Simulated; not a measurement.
**CHClGa (quartet): correlated methods under varied settings**

What do other methods and options give for CHClGa (quartet) at this geometry, and how long do they take?

The runs use an electronic-structure code, Gaussian basis; the settings change from run to run.

23 further runs of the same task are left out: 13 that didn't finish, 10 set aside as unsound or not needed.

### 1 The system

The geometry is a PBE0/def2-TZVP stationary point (not a proven minimum). No spin-orbit coupling is included. The filled d shell of Ga may be among the frozen orbitals whatever the setting's name suggests; the logs give the count.

4 atoms, charge 0, spin multiplicity 4.

Atoms are counted from 1 here; the program's logs count them from 0.

Bond lengths: C1–Ga2 1.937 Å, C1–H4 1.088 Å, Ga2–Cl3 2.176 Å. Angles: Ga2–C1–H4 151.5°, C1–Ga2–Cl3 118.1°.

### 2 CCSD on ROHF/cc-pVDZ

in.yaml

```yaml
crystal:
  periodic: [false, false, false]
  atoms:
    - {symbol: C, position_ang: [0.000000, -0.932795, 1.886850]}
    - {symbol: Ga, position_ang: [0.000000, 0.371055, 0.454194]}
    - {symbol: Cl, position_ang: [0.000000, -0.357987, -1.596247]}
    - {symbol: H, position_ang: [0.000000, -1.960282, 2.243752]}
basis:
  gaussian: {orbitals: cc-pVDZ}
magnetization: {spin_polarized: false, initial_magnetization: 3}
correlation: {method: ccsd, electrons: outside_noble_gas}
scf: {lower_state_search: off}
```

The run is started by

```
$ dft run in.yaml --threads 1 --pin off --events-out ev --progress --plain --max-ram 2393MiB
```

Standard output, cut to the lines that bear on the results:

```text
Functional definition: HF
  name "HF"
  cite "Fock, Z. Phys. 61, 126 (1930) doi:10.1007/BF01340294"
  parent pbe
[...]
695 factors; integrals over basis functions are off by at most 6.3e-4 eV
[...]
mean field -65881.98894757 eV, -2421.1184374073 hartree, gradient 2.6e-6 eV, S^2 3.750000; 0 other end points of the search recorded, 0 dependent functions left out
20 core orbitals not correlated: weight in the atoms' cores, before any rotation towards them, 0.987 or more for the frozen orbitals, at most 0.014 for the correlated occupied ones
reference -65881.98894757 eV, -2421.1184374073 hartree; 9, 6 occupied and 35, 38 virtual orbitals, 695 factors
second order -7.03976743 eV of doubles, -0.12252220 eV of singles
cycle   1  -7.83127635 eV  change   -6.7e-1 eV  update   6.7e-2
[...]
cycle  10  -8.08654921 eV  change    7.1e-6 eV  update   1.8e-5
Total energy: -65890.07549678 eV, -2421.4156126095 hartree
Checks for a lower state left out: stability, starts, cluster_reference, orbital_swaps, neighbouring_geometries, increment
```

Run time: 1.4 s. Hardware: 1 thread of Arm Neoverse V2, shared host.

From the report: correlation -8.0865 eV; T1 0.022; largest double amplitude 0.03.

### 3 BCCD on ROHF/6-31G

Edit in.yaml of step 2 so:

```diff
@@ -8,5 +8,5 @@
 basis:
-  gaussian: {orbitals: cc-pVDZ}
+  gaussian: {orbitals: 6-31G}
 magnetization: {spin_polarized: false, initial_magnetization: 3}
-correlation: {method: ccsd, electrons: outside_noble_gas}
-scf: {lower_state_search: off}
+correlation: {method: bccd, electrons: valence}
+output: {forces: true}
```

The command is unchanged.

Standard output, cut to the lines that bear on the results:

```text
Functional definition: HF
  name "HF"
  cite "Fock, Z. Phys. 61, 126 (1930) doi:10.1007/BF01340294"
  parent pbe
[...]
553 factors; integrals over basis functions are off by at most 2.7e-4 eV
[...]
mean field -65872.65228630 eV, -2420.7753214341 hartree, gradient 2.0e-6 eV, S^2 3.750000; 0 other end points of the search recorded, 0 dependent functions left out
[...]
15 core orbitals not correlated: weight in the atoms' cores, before any rotation towards them, 1.000 or more for the frozen orbitals, at most 0.000 for the correlated occupied ones
reference -65872.65228630 eV, -2420.7753214341 hartree; 14, 11 occupied and 24, 27 virtual orbitals, 553 factors
second order -7.70030136 eV of doubles, -0.09891892 eV of singles
cycle   1  -7.67300951 eV  change    1.3e-1 eV  update   8.3e-2
[...]
cycle  13  -8.00770816 eV  change   -1.7e-6 eV  update   1.2e-6
[...]
Total energy: -65880.65999446 eV, -2421.0695992812 hartree
Atom 0 at     0.000000    -0.932795     1.886850 Å, force     0.000000    -0.053339     0.253070 eV/Å
Atom 1 at     0.000000     0.371055     0.454194 Å, force     0.000000     0.814640     1.071571 eV/Å
Atom 2 at     0.000000    -0.357987    -1.596247 Å, force    -0.000000    -0.513017    -1.389910 eV/Å
Atom 3 at     0.000000    -1.960282     2.243752 Å, force    -0.000000    -0.248285     0.065269 eV/Å
Dipole moment:     0.000000     0.096144     0.576284 e Å
```

Wall time 7.5 s (1 thread of Arm Neoverse V2, shared host).

From the report: correlation -8.0077 eV; largest double amplitude 0.03.

### 4 NEVPT2(3,7)/6-31G

Edit in.yaml of step 3 so:

```diff
@@ -10,3 +10,2 @@
 magnetization: {spin_polarized: false, initial_magnetization: 3}
-correlation: {method: bccd, electrons: valence}
-output: {forces: true}
+correlation: {method: sc_nevpt2, electrons: outside_noble_gas, active_space: {window: {electrons: 3, orbitals: 7}}}
```

The command is unchanged.

Standard output:

```text
Functional definition: HF
  name "HF"
  cite "Fock, Z. Phys. 61, 126 (1930) doi:10.1007/BF01340294"
  parent pbe
  exchange = exact_x
  correlation = 0
553 factors; integrals over basis functions are off by at most 2.7e-4 eV
mean field evaluation 1: about -65871.2484 eV, gradient 1.4e1 eV
mean field evaluation 2: about -65871.2939 eV, gradient 1.4e1 eV
mean field evaluation 4: about -65872.6078 eV, gradient 2.0e0 eV
mean field evaluation 8: about -65872.6516 eV, gradient 2.0e-1 eV
mean field evaluation 16: about -65872.6523 eV, gradient 2.0e-6 eV
mean field -65872.65228630 eV, -2420.7753214341 hartree, gradient 2.0e-6 eV, S^2 3.750000; 0 other end points of the search recorded, 0 dependent functions left out
reference -65872.65228630 eV, -2420.7753214341 hartree; 29, 26 occupied and 24, 27 virtual orbitals, 553 factors
state -65872.82473312 eV, -2420.7816587381 hartree
state -65872.82473312 eV, -2420.7816587381 hartree; corrected -65875.82662672 eV, -2420.8919762930 hartree
Total energy: -65875.82662672 eV, -2420.8919762930 hartree
```

Wall time 6 s (1 thread of Arm Neoverse V2, shared host).

From the report: 19 determinants; active occupations 1.00, 1.00, 0.99, 0.01, 0.00, 0.00, 0.00.

### 5 HF/cc-pVDZ

in.yaml

```yaml
crystal:
  periodic: [false, false, false]
  atoms:
    - {symbol: C, position_ang: [0.000000, -0.932795, 1.886850]}
    - {symbol: Ga, position_ang: [0.000000, 0.371055, 0.454194]}
    - {symbol: Cl, position_ang: [0.000000, -0.357987, -1.596247]}
    - {symbol: H, position_ang: [0.000000, -1.960282, 2.243752]}
basis:
  gaussian: {orbitals: cc-pVDZ}
magnetization: {spin_polarized: true, initial_magnetization: 3}
hamiltonian: {xc: hf}
accuracy: high
output: {forces: true, orbitals: {seedname: orbitals}}
```

Same command.

Standard output, cut to the lines that bear on the results:

```text
Functional definition: HF
  name "HF"
  cite "Fock, Z. Phys. 61, 126 (1930) doi:10.1007/BF01340294"
  parent pbe
[...]
1363 factors; integrals over basis functions are off by at most 4.4e-9 eV
[...]
mean field -65882.22137757 eV, -2421.1269790523 hartree, gradient 2.3e-8 eV, S^2 3.776174; 1 other end points of the search recorded, 0 dependent functions left out
[...]
reference -65882.22137757 eV, -2421.1269790523 hartree; 29, 26 occupied and 35, 38 virtual orbitals, 1363 factors
Total energy: -65882.22137757 eV, -2421.1269790523 hartree
Atom 0 at     0.000000    -0.932795     1.886850 Å, force    -0.000000    -0.273040     0.273550 eV/Å
Atom 1 at     0.000000     0.371055     0.454194 Å, force     0.000000     0.325954     0.102453 eV/Å
Atom 2 at     0.000000    -0.357987    -1.596247 Å, force    -0.000000    -0.126888    -0.323621 eV/Å
Atom 3 at     0.000000    -1.960282     2.243752 Å, force    -0.000000     0.073974    -0.052382 eV/Å
Dipole moment:     0.000000     0.119837     0.453619 e Å
```

Wall time 4.1 s (1 thread of Arm Neoverse V2, shared host).

From the report: ⟨S²⟩ of the determinant 3.776 (pure quartet: 3.75).

### 6 MP2 on UHF/def2-SVP

Edit in.yaml of step 5 so:

```diff
@@ -8,6 +8,5 @@
 basis:
-  gaussian: {orbitals: cc-pVDZ}
+  gaussian: {orbitals: def2-SVP}
 magnetization: {spin_polarized: true, initial_magnetization: 3}
-hamiltonian: {xc: hf}
+correlation: {method: mp2, electrons: outside_noble_gas}
 accuracy: high
-output: {forces: true, orbitals: {seedname: orbitals}}
```

Same command.

Standard output:

```text
Functional definition: HF
  name "HF"
  cite "Fock, Z. Phys. 61, 126 (1930) doi:10.1007/BF01340294"
  parent pbe
  exchange = exact_x
  correlation = 0
1300 factors; integrals over basis functions are off by at most 4.0e-9 eV
mean field evaluation 1: about -65869.7015 eV, gradient 1.2e1 eV
mean field evaluation 2: about -65869.7338 eV, gradient 1.2e1 eV
mean field evaluation 4: about -65871.2801 eV, gradient 2.7e0 eV
mean field evaluation 8: about -65871.3905 eV, gradient 1.7e-1 eV
mean field evaluation 16: about -65871.3912 eV, gradient 1.9e-7 eV
mean field -65871.39124620 eV, -2420.7289790651 hartree, gradient 2.5e-8 eV, S^2 3.776390; 0 other end points of the search recorded, 0 dependent functions left out
20 core orbitals not correlated: weight in the atoms' cores, before any rotation towards them, 0.984 or more for the frozen orbitals, at most 0.018 for the correlated occupied ones
reference -65871.39124620 eV, -2420.7289790651 hartree; 9, 6 occupied and 40, 43 virtual orbitals, 1300 factors
second order -6.86499700 eV of doubles, -0.00000000 eV of singles
Total energy: -65878.25624320 eV, -2420.9812630516 hartree
```

It took 1.9 s on 1 thread of Arm Neoverse V2, shared host.

From the report: ⟨S²⟩ of the determinant 3.776 (pure quartet: 3.75).

### 7 CCSD(T) on ROHF/cc-pVDZ

Edit in.yaml of step 6 so:

```diff
@@ -8,5 +8,7 @@
 basis:
-  gaussian: {orbitals: def2-SVP}
-magnetization: {spin_polarized: true, initial_magnetization: 3}
-correlation: {method: mp2, electrons: outside_noble_gas}
+  gaussian: {orbitals: cc-pVDZ}
+magnetization: {spin_polarized: false, initial_magnetization: 3}
+correlation: {method: ccsd_t, electrons: outside_noble_gas}
 accuracy: high
+scf: {lower_state_search: off}
+output: {forces: true}
```

The command is unchanged.

Standard output, cut to the lines that bear on the results:

```text
Functional definition: HF
  name "HF"
  cite "Fock, Z. Phys. 61, 126 (1930) doi:10.1007/BF01340294"
  parent pbe
[...]
1363 factors; integrals over basis functions are off by at most 4.4e-9 eV
[...]
mean field -65881.98923694 eV, -2421.1184480412 hartree, gradient 1.2e-8 eV, S^2 3.750000; 0 other end points of the search recorded, 0 dependent functions left out
20 core orbitals not correlated: weight in the atoms' cores, before any rotation towards them, 0.987 or more for the frozen orbitals, at most 0.014 for the correlated occupied ones
reference -65881.98923694 eV, -2421.1184480412 hartree; 9, 6 occupied and 35, 38 virtual orbitals, 1363 factors
second order -7.03978938 eV of doubles, -0.12252228 eV of singles
cycle   1  -7.83129470 eV  change   -6.7e-1 eV  update   6.7e-2
[...]
cycle  23  -8.08656629 eV  change  -6.9e-11 eV  update  9.1e-10
perturbative correction -0.19301207 eV, -0.0070930626 hartree
[...]
Total energy: -65890.26881529 eV, -2421.4227169338 hartree
Atom 0 at     0.000000    -0.932795     1.886850 Å, force    -0.000000     0.154411     0.250920 eV/Å
Atom 1 at     0.000000     0.371055     0.454194 Å, force     0.000000     0.500889    -0.041314 eV/Å
Atom 2 at     0.000000    -0.357987    -1.596247 Å, force    -0.000000    -0.127508    -0.389034 eV/Å
Atom 3 at     0.000000    -1.960282     2.243752 Å, force    -0.000000    -0.527792     0.179428 eV/Å
Dipole moment:     0.000000     0.052975     0.374020 e Å
Checks for a lower state left out: starts, cluster_reference, orbital_swaps, neighbouring_geometries, increment
```

Run time: 22 s. Hardware: 1 thread of Arm Neoverse V2, shared host; peak memory 0.38 GiB.

From the report: correlation -8.2796 eV; T1 0.022; largest double amplitude 0.03.

### 8 CCSD on ROHF/6-31G

Edit in.yaml of step 7 so:

```diff
@@ -8,7 +8,4 @@
 basis:
-  gaussian: {orbitals: cc-pVDZ}
+  gaussian: {orbitals: 6-31G}
 magnetization: {spin_polarized: false, initial_magnetization: 3}
-correlation: {method: ccsd_t, electrons: outside_noble_gas}
-accuracy: high
-scf: {lower_state_search: off}
-output: {forces: true}
+correlation: {method: ccsd, electrons: valence}
```

Same command.

Standard output, cut to the lines that bear on the results:

```text
Functional definition: HF
  name "HF"
  cite "Fock, Z. Phys. 61, 126 (1930) doi:10.1007/BF01340294"
  parent pbe
[...]
553 factors; integrals over basis functions are off by at most 2.7e-4 eV
[...]
mean field -65872.65228630 eV, -2420.7753214341 hartree, gradient 2.0e-6 eV, S^2 3.750000; 0 other end points of the search recorded, 0 dependent functions left out
[...]
15 core orbitals not correlated: weight in the atoms' cores, before any rotation towards them, 1.000 or more for the frozen orbitals, at most 0.000 for the correlated occupied ones
reference -65872.65228630 eV, -2420.7753214341 hartree; 14, 11 occupied and 24, 27 virtual orbitals, 553 factors
second order -7.70030136 eV of doubles, -0.09891892 eV of singles
cycle   1  -7.65899703 eV  change    1.4e-1 eV  update   8.3e-2
[...]
cycle  10  -8.03377132 eV  change    2.1e-5 eV  update   1.8e-5
Total energy: -65880.68605762 eV, -2421.0705570845 hartree
```

Wall time 1.7 s (1 thread of Arm Neoverse V2, shared host).

From the report: correlation -8.0338 eV; T1 0.020; largest double amplitude 0.03.

### 9 CCSD on ROHF/cc-pVDZ

Edit in.yaml of step 8 so:

```diff
@@ -8,4 +8,4 @@
 basis:
-  gaussian: {orbitals: 6-31G}
+  gaussian: {orbitals: cc-pVDZ, point_charges: [{charge: 1.00, position_ang: [4.448, -0.390, 0.511]}]}
 magnetization: {spin_polarized: false, initial_magnetization: 3}
-correlation: {method: ccsd, electrons: valence}
+correlation: {method: ccsd, electrons: valence, diis_vectors: 12}
```

The command is unchanged.

Standard output, cut to the lines that bear on the results:

```text
Functional definition: HF
  name "HF"
  cite "Fock, Z. Phys. 61, 126 (1930) doi:10.1007/BF01340294"
  parent pbe
[...]
695 factors; integrals over basis functions are off by at most 6.3e-4 eV
[...]
mean field -65881.92676365 eV, -2421.1161521902 hartree, gradient 2.8e-6 eV, S^2 3.750000; 0 other end points of the search recorded, 0 dependent functions left out
[...]
15 core orbitals not correlated: weight in the atoms' cores, before any rotation towards them, 1.000 or more for the frozen orbitals, at most 0.000 for the correlated occupied ones
reference -65881.92676365 eV, -2421.1161521902 hartree; 14, 11 occupied and 35, 38 virtual orbitals, 695 factors
second order -7.56662880 eV of doubles, -0.12772928 eV of singles
cycle   1  -8.34016248 eV  change   -6.4e-1 eV  update   7.4e-2
[...]
cycle  10  -8.63661303 eV  change    8.9e-6 eV  update   2.1e-5
Total energy: -65890.56337668 eV, -2421.4335418650 hartree
```

Run time: 4.8 s. Hardware: 1 thread of Arm Neoverse V2, shared host.

From the report: correlation -8.6366 eV; T1 0.018; largest double amplitude 0.03.

### 10 CCSD on ROHF/cc-pVDZ

Edit in.yaml of step 9 so:

```diff
@@ -8,4 +8,4 @@
 basis:
-  gaussian: {orbitals: cc-pVDZ, point_charges: [{charge: 1.00, position_ang: [4.448, -0.390, 0.511]}]}
+  gaussian: {orbitals: cc-pVDZ}
 magnetization: {spin_polarized: false, initial_magnetization: 3}
-correlation: {method: ccsd, electrons: valence, diis_vectors: 12}
+correlation: {method: ccsd, electrons: outside_noble_gas}
```

Same command.

Standard output, cut to the lines that bear on the results:

```text
Functional definition: HF
  name "HF"
  cite "Fock, Z. Phys. 61, 126 (1930) doi:10.1007/BF01340294"
  parent pbe
[...]
695 factors; integrals over basis functions are off by at most 6.3e-4 eV
[...]
mean field -65881.98894757 eV, -2421.1184374073 hartree, gradient 2.6e-6 eV, S^2 3.750000; 0 other end points of the search recorded, 0 dependent functions left out
[...]
20 core orbitals not correlated: weight in the atoms' cores, before any rotation towards them, 0.987 or more for the frozen orbitals, at most 0.014 for the correlated occupied ones
reference -65881.98894757 eV, -2421.1184374073 hartree; 9, 6 occupied and 35, 38 virtual orbitals, 695 factors
second order -7.03976743 eV of doubles, -0.12252220 eV of singles
cycle   1  -7.83127635 eV  change   -6.7e-1 eV  update   6.7e-2
[...]
cycle  10  -8.08654921 eV  change    7.1e-6 eV  update   1.8e-5
Total energy: -65890.07549678 eV, -2421.4156126095 hartree
```

It took 2.2 s on 1 thread of Arm Neoverse V2, shared host.

From the report: correlation -8.0865 eV; T1 0.022; largest double amplitude 0.03.

### 11 All runs side by side

Where basis and cores are those of an earlier UCCSDT(Q)/cc-pVDZ run (-65890.3243 eV), and the state is the same kind, the miss against it is given.

| level | correlated | functions | energy (eV) | from UCCSDT(Q) (meV) | time |
| --- | --- | --- | --- | --- | --- |
| CCSD on ROHF/cc-pVDZ | outside noble gas | 64 | -65890.0755 | 248.8 | 1.4 s |
| BCCD on ROHF/6-31G | valence | 53 | -65880.6600 |  | 7.5 s |
| NEVPT2(3,7)/6-31G | outside noble gas | 53 | -65875.8266 |  | 6 s |
| HF/cc-pVDZ |  | 64 | -65882.2214 | 8103.0 | 4.1 s |
| MP2 on UHF/def2-SVP | outside noble gas | 69 | -65878.2562 |  | 1.9 s |
| CCSD(T) on ROHF/cc-pVDZ | outside noble gas | 64 | -65890.2688 | 55.5 | 22 s |
| CCSD on ROHF/6-31G | valence | 53 | -65880.6861 |  | 1.7 s |
| CCSD on ROHF/cc-pVDZ (beside a point charge) | valence | 64 | -65890.5634 |  | 4.8 s |
| CCSD on ROHF/cc-pVDZ | outside noble gas | 64 | -65890.0755 | 248.8 | 2.2 s |

### 12 Outcome

| quantity | value |
| --- | --- |
| runs | 9 |
| quickest | CCSD on ROHF/cc-pVDZ, 1.4 s |
| slowest | CCSD(T) on ROHF/cc-pVDZ, 22 s |

**Reading.** Total energies in different bases, with other cores or another treatment of relativity can't be set against each other. CCSD(T) on ROHF/cc-pVDZ took 16 times as long as CCSD on ROHF/cc-pVDZ; the jobs differ in more than the method. Among the correlated runs with a miss given, it spans +56 to +249 meV. Hartree-Fock, CASSCF and CASCI lack dynamic correlation by design.
